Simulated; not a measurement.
# AlSiMo6: exchanged sites

This session takes AlSiMo6 and sets out to exchange atoms between two sublattices and find what the disorder costs.

Computed with an electronic-structure code (DFT r2SCAN, scalar-relativistic, plane waves, PAW, unless a step's input says otherwise).

2 further runs of the same task are left out: 2 that didn't finish.

## 1. The system as given

Symmetry: Pm-3, No. 200, cubic system. The conventional cell has a = 4.915 Å, b = 4.915 Å, c = 4.915 Å, α = 90.00°, β = 90.00°, γ = 90.00°. Al (site symmetry m-3) is surrounded by 12 Mo at 2.75 Å. Si (site symmetry m-3) is surrounded by 12 Mo at 2.74 Å. Mo (site symmetry mm2) has 2 Mo at 2.44 to 2.48 Å and 2 Si at 2.74 Å and 2 Al at 2.75 Å as nearest neighbours.

Structure file:

```cif
data_structure
_symmetry_space_group_name_H-M 'P 1'
_symmetry_Int_Tables_number 1
_cell_length_a 4.9151
_cell_length_b 4.9151
_cell_length_c 4.9151
_cell_angle_alpha 90.000
_cell_angle_beta 90.000
_cell_angle_gamma 90.000
_cell_volume 118.74
loop_
_atom_site_label
_atom_site_type_symbol
_atom_site_fract_x
_atom_site_fract_y
_atom_site_fract_z
_atom_site_occupancy
Al1 Al 0.50000 0.50000 0.50000 1
Si1 Si 0.00000 0.00000 0.00000 1
Mo1 Mo 0.00000 0.50000 0.75204 1
Mo2 Mo 0.50000 0.24796 0.00000 1
Mo3 Mo 0.75204 0.00000 0.50000 1
Mo4 Mo 0.00000 0.50000 0.24796 1
Mo5 Mo 0.50000 0.75204 0.00000 1
Mo6 Mo 0.24796 0.00000 0.50000 1
```

It goes back to an entry of the Materials Project, which need not be the stable form.

It is the result of an earlier relaxation at this level (volume 14.84 Å³/atom; gap on the mesh: none (metal)).

Reference energy of this cell: -30987.4540 eV (8 atoms, 8×8×8 mesh, zero smearing).

## 2. Cell: 1 Al and 1 Mo atoms exchanged at random in the cell repeated 2 times

In a supercell of the relaxed crystal with 16 atoms, 1 Al and as many Mo trade places (50 % of the Al sites); all atoms are shaken by 0.02 Å.

The cell holds 12 Mo, 2 Al, 2 Si: a = 6.951 Å, b = 6.951 Å, c = 6.951 Å, α = 60.00°, β = 60.00°, γ = 60.00°.

## 3. Relaxing on a coarse mesh

A cheap relaxation: coarse mesh, no symmetry, loose thresholds.

The input, input.yaml:

```yaml
crystal:
  lattice:
    - [-4.9150583175, 4.9150583175, 0.0]
    - [0.0, 4.9150583175, -4.9150583175]
    - [-4.9150583175, 0.0, -4.9150583175]
  atoms:
    - { symbol: Mo, position: [0.7482590308, 0.7502086165, 0.7528282047] }
    - { symbol: Al, position: [0.244631223, 0.2551086915, 0.2528478235] }
    - { symbol: Si, position: [0.4975879414, 0.5053517309, 0.4965380917] }
    - { symbol: Si, position: [0.0009998437, 0.9993018264, 0.997592737] }
    - { symbol: Mo, position: [0.6238433711, 0.8732328508, 0.3746927395] }
    - { symbol: Mo, position: [0.125854111, 0.3660038967, 0.8783477911] }
    - { symbol: Mo, position: [0.3717914223, 0.8720323296, 0.1323428507] }
    - { symbol: Mo, position: [0.8768050413, 0.3716357135, 0.6240812084] }
    - { symbol: Mo, position: [0.8758296111, 0.1237902601, 0.3770227784] }
    - { symbol: Al, position: [0.3722541807, 0.6301618721, 0.8704391415] }
    - { symbol: Mo, position: [0.3712751671, 0.1273540007, 0.62647218] }
    - { symbol: Mo, position: [0.875669045, 0.6355183647, 0.1152883554] }
    - { symbol: Mo, position: [0.6223804125, 0.1314423418, 0.870787803] }
    - { symbol: Mo, position: [0.1261341677, 0.6292072381, 0.3699366936] }
    - { symbol: Mo, position: [0.1228465859, 0.8705939509, 0.6235473102] }
    - { symbol: Mo, position: [0.6331783289, 0.3673512834, 0.1263994752] }
  symmetry: { detect: false }
basis:
  ecutwfc: 500
kpoints:
  mp_grid: { grid: [2, 2, 2], shift: [0.5, 0.5, 0.5] }
hamiltonian:
  xc: r2scan
scf:
  occupations: { method: gaussian, width: 0.1 }
  lower_state_search: "off"
output:
  forces: true
  stress: true
  eigenvalues: true
relax:
  adjacent_minimum: "off"
  f_tol: 0.04
  max_steps: 50
  cell: { stress_tol: 0.3 }
```

On the command line:

```sh
dft run input.yaml --threads 4 --pin off --max-ram 9216MiB --backend cpu --events-out ev --progress --plain --runs-dir out
```

Log, cut to the lines that bear on the results:

```text
Warning: RAYON_NUM_THREADS=4 ignored (pool sized by the plan → 4); use --threads N
[...]
Pseudopotentials: kind: paw
Pseudopotential: Mo, paw, valence charge 14, recommended cutoff 500 eV (meta_gga), Mo.paw
Pseudopotential: Al, paw, valence charge 3, recommended cutoff 500 eV (meta_gga), Al.paw
Pseudopotential: Si, paw, valence charge 4, recommended cutoff 500 eV (meta_gga), Si.paw
Functional definition: r2SCAN
[...]
Crystal: 16 atoms, lattice volume = 237.474 Å³
Basis set: ecut = 500 eV, 5985 PW (Γ), exchange–correlation on 216×216×216 points (64 copies of the dense FFT grid, shifted against one another)
Bands: 110, of which v1, the nominal top of the filled ones, is band 91 counted from 1 (90 counted from 0)
[...]
relax step   3: F+E_penalty+E_count = -61972.68137177 eV  Δ(F+E_penalty+E_count) = -2.038e-1 eV  max|allowed force component| = 1.519e-1 eV/Å  Δτ_max = 0.0708 Å  P = -0.533 GPa  Ω = 241.002 Å³  energy of the carried Pulay correction = -1.414e-3 eV  (11 SCF iters, accepted)
[...]
relax step   4: F+E_penalty+E_count = -61972.68492684 eV  Δ(F+E_penalty+E_count) = -3.555e-3 eV  max|allowed force component| = 1.202e-1 eV/Å  Δτ_max = 0.0082 Å  P = -0.071 GPa  Ω = 240.549 Å³  energy of the carried Pulay correction = -1.233e-3 eV  (6 SCF iters, dr2 threshold 1.44e-6 eV, accepted)
[...]
SCF iter   6: F=-61972.684258 eV  HF=-61972.684258 eV  |F-HF|=1.02e-7  |Δ(HF+E_count)|=   3.64e-7  Δρ=1.60e-5  dr2=4.41e-7  dr2_τ=5.07e-8  ethr=4.96e-10  ⟨swp⟩=3.8  Hψ=1482  notcnv=0
[...]
```

## 4. More of the same log: 1 Al and 1 Mo atoms exchanged at random in the cell repeated 2 times

Output, continued:

```text
relax step   5: F+E_penalty+E_count = -61972.68425801 eV  Δ(F+E_penalty+E_count) = +6.688e-4 eV  max|allowed force component| = 6.737e-2 eV/Å  Δτ_max = 0.0135 Å  P = -0.108 GPa  Ω = 240.592 Å³  energy of the carried Pulay correction = -1.251e-3 eV  (6 SCF iters, dr2 threshold 9.04e-7 eV, rejected (line search))
Crystal: 16 atoms, lattice volume = 240.426 Å³
Basis set: ecut = 500 eV, 6103 PW (Γ), exchange–correlation on 216×216×216 points (64 copies of the dense FFT grid, shifted against one another)
iter 1 solved again at ethr=5.44e-7 eV; its pass at ethr=3.10e-3 eV (dr2=9.90e-4 eV) is discarded
SCF iter   1: F=-61972.685526 eV  HF=-61972.678140 eV  |F-HF|=7.39e-3  |Δ(HF+E_count)|=         —  Δρ=6.14e-4  dr2=1.01e-3  dr2_τ=1.39e-2  ethr=5.44e-7  ⟨swp⟩=2.0  Hψ=1964  notcnv=0
preconditioner: auto → Resta (q_TF=auto, 2.605 Å⁻¹)  ε∞=20.4  [insulator: Δε(μ)=0.127 eV  Ē_g=5.040 eV  σ=0.100 eV  W_gap=0.63  n_scr=64 (ndim 8)  ℏωp=22.2 eV  f_vac=0.000  D(μ)=5.60/eV (n_scr^D=26)  ε∞_Penn≈20.4]
SCF iter   2: F=-61972.686398 eV  HF=-61972.686432 eV  |F-HF|=3.45e-5  |Δ(HF+E_count)|=   8.29e-3  Δρ=4.08e-4  dr2=2.83e-4  dr2_τ=3.81e-5  ethr=5.44e-7  ⟨swp⟩=2.0  Hψ=821  notcnv=0
SCF iter   3: F=-61972.686445 eV  HF=-61972.686481 eV  |F-HF|=3.61e-5  |Δ(HF+E_count)|=   4.92e-5  Δρ=2.29e-4  dr2=1.20e-4  dr2_τ=1.17e-5  ethr=1.56e-7  ⟨swp⟩=3.0  Hψ=651  notcnv=0
SCF iter   4: F=-61972.686456 eV  HF=-61972.686485 eV  |F-HF|=2.93e-5  |Δ(HF+E_count)|=   4.03e-6  Δρ=7.88e-5  dr2=3.31e-5  dr2_τ=4.58e-6  ethr=6.58e-8  ⟨swp⟩=2.0  Hψ=624  notcnv=0
SCF iter   5: F=-61972.686474 eV  HF=-61972.686477 eV  |F-HF|=3.74e-6  |Δ(HF+E_count)|=   8.09e-6  Δρ=3.13e-5  dr2=4.48e-6  dr2_τ=5.70e-7  ethr=1.82e-8  ⟨swp⟩=2.0  Hψ=566  notcnv=0
SCF iter   6: F=-61972.686260 eV  HF=-61972.686260 eV  |F-HF|=8.04e-8  |Δ(HF+E_count)|=   2.18e-4  Δρ=1.45e-5  dr2=3.40e-7  dr2_τ=3.94e-8  ethr=2.46e-9  ⟨swp⟩=2.0  Hψ=494  notcnv=0
SCF iter   7: F=-61972.686260 eV  HF=-61972.686260 eV  |F-HF|=8.84e-8  |Δ(HF+E_count)|=   1.75e-8  Δρ=4.54e-6  dr2=1.09e-7  dr2_τ=1.15e-8  ethr=1.87e-10  ⟨swp⟩=2.0  Hψ=612  notcnv=0
SCF iter   8: F=-61972.686260 eV  HF=-61972.686260 eV  |F-HF|=1.68e-8  |Δ(HF+E_count)|=   5.30e-9  Δρ=2.05e-6  dr2=2.17e-8  dr2_τ=2.80e-9  ethr=6.01e-11  ⟨swp⟩=2.0  Hψ=561  notcnv=0
SCF iter   9: F=-61972.686260 eV  HF=-61972.686260 eV  |F-HF|=1.68e-9  |Δ(HF+E_count)|=  8.73e-10  Δρ=7.51e-7  dr2=2.43e-9  dr2_τ=1.25e-10  ethr=3.16e-12  ⟨swp⟩=4.0  Hψ=1311  notcnv=0
SCF 6 converged in 9 iterations: F = -61972.686260 eV  dr2 = 2.43e-9
relax step   6: F+E_penalty+E_count = -61972.68625969 eV  Δ(F+E_penalty+E_count) = -1.333e-3 eV  max|allowed force component| = 3.300e-2 eV/Å  Δτ_max = 0.0064 Å  P = +0.057 GPa  Ω = 240.426 Å³  energy of the carried Pulay correction = -1.184e-3 eV  (9 SCF iters, accepted)
Initial wavefunctions: pseudopotential atomic-orbital guess (no wavefunctions were taken with the density)
iter 1 solved again at ethr=1.32e-7 eV; its pass at ethr=3.10e-3 eV (dr2=2.41e-4 eV) is discarded
SCF iter   1: F=-61972.687561 eV  HF=-61972.687504 eV  |F-HF|=5.64e-5  |Δ(HF+E_count)|=         —  Δρ=9.26e-5  dr2=6.56e-7  dr2_τ=3.45e-6  ethr=1.32e-7  ⟨swp⟩=3.0  Hψ=2655  notcnv=0
SCF iter   2: F=-61972.687285 eV  HF=-61972.687270 eV  |F-HF|=1.47e-5  |Δ(HF+E_count)|=   2.34e-4  Δρ=4.71e-5  dr2=1.71e-7  dr2_τ=1.24e-6  ethr=3.60e-10  ⟨swp⟩=2.0  Hψ=804  notcnv=0
SCF iter   3: F=-61972.687285 eV  HF=-61972.687285 eV  |F-HF|=1.34e-8  |Δ(HF+E_count)|=   1.47e-5  Δρ=2.63e-6  dr2=2.38e-8  dr2_τ=4.29e-9  ethr=9.39e-11  ⟨swp⟩=2.0  Hψ=730  notcnv=0
SCF iter   4: F=-61972.687285 eV  HF=-61972.687285 eV  |F-HF|=5.68e-10  |Δ(HF+E_count)|=   4.84e-9  Δρ=1.16e-6  dr2=2.19e-9  dr2_τ=4.98e-10  ethr=3.16e-12  ⟨swp⟩=5.2  Hψ=1523  notcnv=0
SCF 7 converged in 4 iterations: F = -61972.687285 eV  dr2 = 2.19e-9
relax step   7: F+E_penalty+E_count = -61972.68728487 eV  Δ(F+E_penalty+E_count) = -1.025e-3 eV  max|allowed force component| = 3.300e-2 eV/Å  Δτ_max = 0.0000 Å  P = +0.059 GPa  Ω = 240.426 Å³  stress off target by 1.04e-1 GPa  SCF on the basis re-selected at this cell (its energy is not comparable with the rows above)  (4 SCF iters)
basis re-selected at this cell: Δ(F+E_penalty+E_count) = -1.025e-3 eV, ΔP = +0.002 GPa vs the last step (what re-selecting the basis moved, of the pressure what is left beyond the Pulay correction that the steps carried, after the strain that the cell walked since its last selection, with what the two solves' SCF thresholds leave and, on support functions, any second-order correction that the steps lacked; it is no measure of the basis error at this ecutwfc). This SCF's stress stands 1.04e-1 GPa from its target on what of the cell is left free (relax.cell.stress_tol is 3.00e-1 GPa) and its largest allowed force component is 3.30e-2 eV/Å (relax.f_tol is 4.00e-2 eV/Å): within both
SCF converged after 4 iterations
Free energy (F): -61972.687285 eV
Harris-Foulkes:  -61972.687285 eV  (|F-HF|=5.68e-10)
Internal energy: -61972.659263 eV  (E = F + TS)
E sigma→0 (E₀):  -61972.673274 eV
Entropy (-TS):   -0.028022 eV (-1.751 meV/atom)
Fermi energy:    18.758427 eV
--- Per-component energies (eV) ---
  E_band       = -1004.484870
  E_kinetic    = 5430.271417
  E_local      = -11925.791506  (includes V_loc(G=0)·N_el)
  E_nonlocal   = 1780.249746
  E_hartree    = 4249.857901
  E_xc         = -2326.326856
  E_vxc        = -3249.792463  (∫ρ·V_xc dr)
  E_paw        = -40595.249423  (= ΣΔE_a)
  E_vpaw       = -1750.601078  (= ΣTr[D̂ρ^β])
  E_aug_tail   = 0.000029  (compensation charges beyond the density's cutoff)
  E_vtau       = 211.462094  (kinetic-family band-sum trace: ∫τ·v_τ [+ j·A + Jᵃ·Aᵃ] dr)
  E_ewald      = -18582.743045
  E_core_change = -2.927526  (= ΣΔE_core)
  E_smearing   = -0.028022  (= −TS)
  E_closure    = -0.000000  (closes the sum)
  Σ components = -61972.687285   (vs F -61972.687285, Δ=0.00e0)
--- Forces (eV/Å), atoms counted from 1 ---
  atom   1  Mo    -0.00248281     0.00183875     0.00440099
  atom   2  Al    -0.00060663     0.00379722    -0.00021934
  atom   3  Si    -0.00221560     0.00439511    -0.00442021
  atom   4  Si    -0.00986480     0.00441370     0.00645742
  atom   5  Mo     0.00276240    -0.00860837     0.00431553
  atom   6  Mo    -0.00490947    -0.00144264     0.01310353
  atom   7  Mo     0.00397622    -0.00574297    -0.00502532
  atom   8  Mo     0.00836642     0.00166919    -0.01085143
  atom   9  Mo     0.03299958     0.00271220    -0.00088609
  atom  10  Al     0.00456565     0.01065195    -0.01235912
  atom  11  Mo     0.00750847    -0.00753916    -0.00125467
  atom  12  Mo    -0.00493415    -0.00315914    -0.01250449
  atom  13  Mo    -0.00053956    -0.00960480    -0.00171124
  atom  14  Mo     0.00707877     0.00579291     0.00999304
  atom  15  Mo    -0.02082752     0.00919809     0.00652021
  atom  16  Mo    -0.02088208    -0.00837070     0.00444258
  max |Σ_I F_I| component: 5.11e-6 eV/Å
--- Stress (GPa, compression-positive) ---
        0.081657       0.010434       0.006936
        0.010434       0.096499       0.011396
        0.006936       0.011397      -0.000679
  P = ⅓ Tr σ = 0.0592 GPa (0.592 kbar)
--- Band table (eV) ---
  k-point 0: bands = ["-44.3763", "-44.2866", "-44.2289", "-44.2094", "-44.1993", "-44.0790", "-44.0657", "-43.9896", "-43.9658", "-43.9604", "-43.9476", "-43.8498", "-18.8126", "-18.6921", "-18.3999", "-18.2441", "-18.2019", "-17.9705", "-17.9362", "-17.9038", "-17.7649", "-17.7061", "-17.6817", "-17.6343", "-17.5681", "-17.5414", "-17.4947", "-17.4713", "-17.4326", "-17.3846", "-17.3576", "-17.3355", "-17.3176", "-17.3048", "-17.2924", "-17.2782", "-17.2609", "-17.2495", "-17.2270", "-17.2005", "-17.1906", "-17.1543", "-17.0528", "-17.0115", "-16.9740", "-16.6736", "-16.6017", "-16.5526", "8.4274", "9.5820", "11.2181", "12.3387", "13.1321", "13.3652", "13.5392", "13.5592", "13.7250", "13.8870", "14.0617", "14.2423", "14.4093", "14.5082", "14.7002", "14.7975", "14.8930", "15.0263", "15.2409", "15.2628", "15.3359", "15.4236", "15.6297", "15.7455", "15.9557", "16.0236", "16.1410", "16.1911", "16.2683", "16.4750", "16.5898", "16.6664", "16.7589", "16.8738", "17.0013", "17.1008", "17.2422", "17.5063", "17.7383", "18.0976", "18.2465", "18.2539", "18.5086", "18.9110", "19.1958", "19.5112", "19.6692", "19.8819", "19.9633", "20.1239", "20.2015", "20.3503", "20.4971", "20.6152", "20.7052", "20.7916", "20.8907", "21.0722", "21.1501", "21.2151", "21.3867", "21.4999"]
  k-point 1: bands = ["-44.3392", "-44.3236", "-44.2353", "-44.2141", "-44.1907", "-44.0812", "-44.0681", "-44.0053", "-43.9650", "-43.9558", "-43.9285", "-43.8515", "-18.8127", "-18.7239", "-18.4490", "-18.2022", "-18.1756", "-17.9734", "-17.8564", "-17.7980", "-17.7780", "-17.7173", "-17.7122", "-17.6458", "-17.6240", "-17.5480", "-17.5156", "-17.4879", "-17.4491", "-17.4237", "-17.3726", "-17.3403", "-17.3076", "-17.3009", "-17.2937", "-17.2646", "-17.2558", "-17.2378", "-17.2326", "-17.2012", "-17.1838", "-17.1326", "-17.0314", "-17.0130", "-16.9788", "-16.6801", "-16.6020", "-16.5552", "8.9080", "9.2829", "11.1502", "11.8103", "12.8198", "13.0319", "13.2773", "13.7038", "13.9194", "13.9760", "14.1163", "14.3511", "14.3990", "14.5340", "14.6728", "14.9223", "14.9448", "15.0768", "15.1499", "15.2408", "15.4148", "15.4907", "15.6734", "15.7978", "15.9561", "16.1412", "16.2173", "16.2858", "16.4126", "16.5310", "16.6162", "16.7633", "16.8623", "17.0961", "17.1989", "17.3500", "17.4645", "17.5879", "17.7206", "18.0557", "18.2784", "18.4173", "18.6543", "18.8183", "19.0992", "19.2009", "19.3141", "19.5621", "19.7290", "19.9276", "20.0291", "20.2286", "20.3670", "20.4470", "20.5344", "20.7824", "21.0018", "21.1930", "21.2512", "21.2768", "21.3763", "21.4978"]
  k-point 2: bands = ["-44.3518", "-44.3045", "-44.2444", "-44.2077", "-44.1954", "-44.0795", "-44.0707", "-44.0005", "-43.9653", "-43.9606", "-43.9256", "-43.8523", "-18.8004", "-18.7346", "-18.4461", "-18.2408", "-18.1438", "-17.9501", "-17.8974", "-17.8216", "-17.7559", "-17.7253", "-17.7015", "-17.6687", "-17.5723", "-17.5261", "-17.5084", "-17.4732", "-17.4558", "-17.4232", "-17.3760", "-17.3536", "-17.3474", "-17.3087", "-17.2963", "-17.2764", "-17.2563", "-17.2303", "-17.2146", "-17.2053", "-17.1861", "-17.1252", "-17.0472", "-16.9934", "-16.9728", "-16.6843", "-16.6047", "-16.5529", "8.8782", "9.3004", "11.0228", "12.0526", "12.8053", "13.0891", "13.3324", "13.5512", "13.7875", "13.9219", "14.0782", "14.3099", "14.4913", "14.5839", "14.7894", "14.8568", "14.9480", "15.1066", "15.1297", "15.3052", "15.3656", "15.4937", "15.6788", "15.8546", "15.9955", "16.1533", "16.2330", "16.2860", "16.5333", "16.6807", "16.6975", "16.8096", "16.9622", "17.0819", "17.1408", "17.2714", "17.3933", "17.5676", "17.7208", "17.8193", "18.0710", "18.2556", "18.6913", "18.9076", "19.0774", "19.2494", "19.4169", "19.5484", "19.6289", "19.9162", "20.0538", "20.2300", "20.3275", "20.4348", "20.4820", "20.7330", "20.8216", "20.9675", "21.1243", "21.2590", "21.3217", "21.4972"]
  k-point 3: bands = ["-44.3453", "-44.3076", "-44.2517", "-44.2125", "-44.1890", "-44.0881", "-44.0664", "-43.9720", "-43.9661", "-43.9579", "-43.9523", "-43.8495", "-18.8053", "-18.7480", "-18.4327", "-18.2035", "-18.1432", "-17.9240", "-17.8812", "-17.8668", "-17.7914", "-17.7529", "-17.6845", "-17.6306", "-17.6056", "-17.5620", "-17.5225", "-17.4985", "-17.4389", "-17.3968", "-17.3689", "-17.3452", "-17.3271", "-17.3061", "-17.2813", "-17.2711", "-17.2473", "-17.2292", "-17.2134", "-17.2042", "-17.1760", "-17.1520", "-17.0454", "-17.0224", "-16.9659", "-16.6722", "-16.6063", "-16.5546", "8.9298", "9.2707", "10.9902", "12.0201", "12.8686", "12.9896", "13.3473", "13.6680", "13.7484", "13.9695", "14.0808", "14.2034", "14.3512", "14.5202", "14.7639", "15.0099", "15.0823", "15.1513", "15.1840", "15.3334", "15.4623", "15.4890", "15.6641", "15.7285", "15.8705", "16.0838", "16.2789", "16.3025", "16.4679", "16.5798", "16.6664", "16.8029", "16.8486", "16.9811", "17.1699", "17.3344", "17.4548", "17.5923", "17.7864", "17.9190", "18.1076", "18.4375", "18.5609", "18.9162", "19.0124", "19.2548", "19.4136", "19.5684", "19.8255", "19.9718", "20.1305", "20.1824", "20.4086", "20.4900", "20.5587", "20.6920", "20.8633", "21.0653", "21.1254", "21.2132", "21.3891", "21.4967"]
--- Relaxed structure (6 steps of the walk, 4 accepted, 1 SCFs on fresh bases) ---
  F+E_penalty+E_count = -61972.68728487 eV   max|allowed force component| = 3.300e-2 eV/Å   (the final SCF, on the basis selected at the relaxed cell)
  cell:  # Å, volume = 240.4260 Å³
    - [-4.929614102966339, 4.898002194944892, -0.006001710644700682]
    - [0.018653132471561522, 4.922657038061155, -4.9598274292202085]
    - [-4.939882796131673, -0.004266982520633265, -4.9454412792692795]
  atoms:
    - { symbol: Mo, position: [0.750098215514314, 0.7529026565369203, 0.747292570182319] }
    - { symbol: Al, position: [0.2502544207602716, 0.25186185153283014, 0.24717838402803932] }
    - { symbol: Si, position: [0.49717815470273363, 0.5026439351009916, 0.4992755167534075] }
    - { symbol: Si, position: [-0.0025595470610176863, 1.0010278646035577, 1.0000740393848788] }
    - { symbol: Mo, position: [0.6214413650140633, 0.8722459513027778, 0.37510065716249175] }
    - { symbol: Mo, position: [0.12680161103328846, 0.3713583326159319, 0.8729079482714845] }
    - { symbol: Mo, position: [0.3727478781381973, 0.8738067975961998, 0.12746112123556524] }
    - { symbol: Mo, position: [0.8713289311442873, 0.37387890036620136, 0.6265099712408567] }
    - { symbol: Mo, position: [0.8745341178987269, 0.12954476944017296, 0.3696762125802729] }
    - { symbol: Al, position: [0.37630010639683853, 0.6267645087741622, 0.8728947693391733] }
    - { symbol: Mo, position: [0.36936000602093116, 0.13027427445542164, 0.6242797128116375] }
    - { symbol: Mo, position: [0.8770593417672661, 0.6258617216924152, 0.12499688483244914] }
    - { symbol: Mo, position: [0.6263006930609543, 0.12616988042241212, 0.8758333641801751] }
    - { symbol: Mo, position: [0.12910472998937617, 0.6241000635970653, 0.37044935046310123] }
    - { symbol: Mo, position: [0.1266614613752346, 0.8747142201101015, 0.6234406562086581] }
    - { symbol: Mo, position: [0.622727997744535, 0.3711392395528345, 0.13179402522548878] }
```

Run time: 1.7 min. Hardware: 4 threads of Intel Xeon Platinum 8259CL at 2.50GHz (Skylake/Cascade Lake), shared host; peak memory 1.5 GiB.

The steps of the relaxation:

| step | energy from step 1 (eV/cell) | largest force component (eV/Å) | pressure (GPa) | volume (Å³) |
| --- | --- | --- | --- | --- |
| 1 | 0.0000 | 0.8629 | 3.55 | 237.47 |
| 2x | 0.0249 | 1.1511 | -3.89 | 244.63 |
| 3 | -0.2038 | 0.1519 | -0.53 | 241.00 |
| 4 | -0.2074 | 0.1202 | -0.07 | 240.55 |
| 5x | -0.2067 | 0.0674 | -0.11 | 240.59 |
| 6 | -0.2087 | 0.0330 | 0.06 | 240.43 |
| 7 | -0.2098 | 0.0330 | 0.06 | 240.43 |

Step 1 is the start. Step 7 repeats the geometry before on a plane-wave basis chosen anew for that cell, so the energy can jump there without any move; the table keeps such jumps. 2 steps were tried and not accepted (marked x).

| input's cell | before | after | change |
| --- | --- | --- | --- |
| a (Å) | 6.951 | 6.949 | -0.0 % |
| b (Å) | 6.951 | 6.988 | +0.5 % |
| c (Å) | 6.951 | 6.990 | +0.6 % |
| α (°) | 60.00 | 60.01 | +0.01° |
| β (°) | 60.00 | 59.90 | -0.10° |
| γ (°) | 60.00 | 60.32 | +0.32° |
| volume (Å³/atom) | 14.84 | 15.03 | +1.2 % |

Largest move: Mo12, 0.07 Å, apart from the change of the cell.

(Part 1 of 4 ends here.)
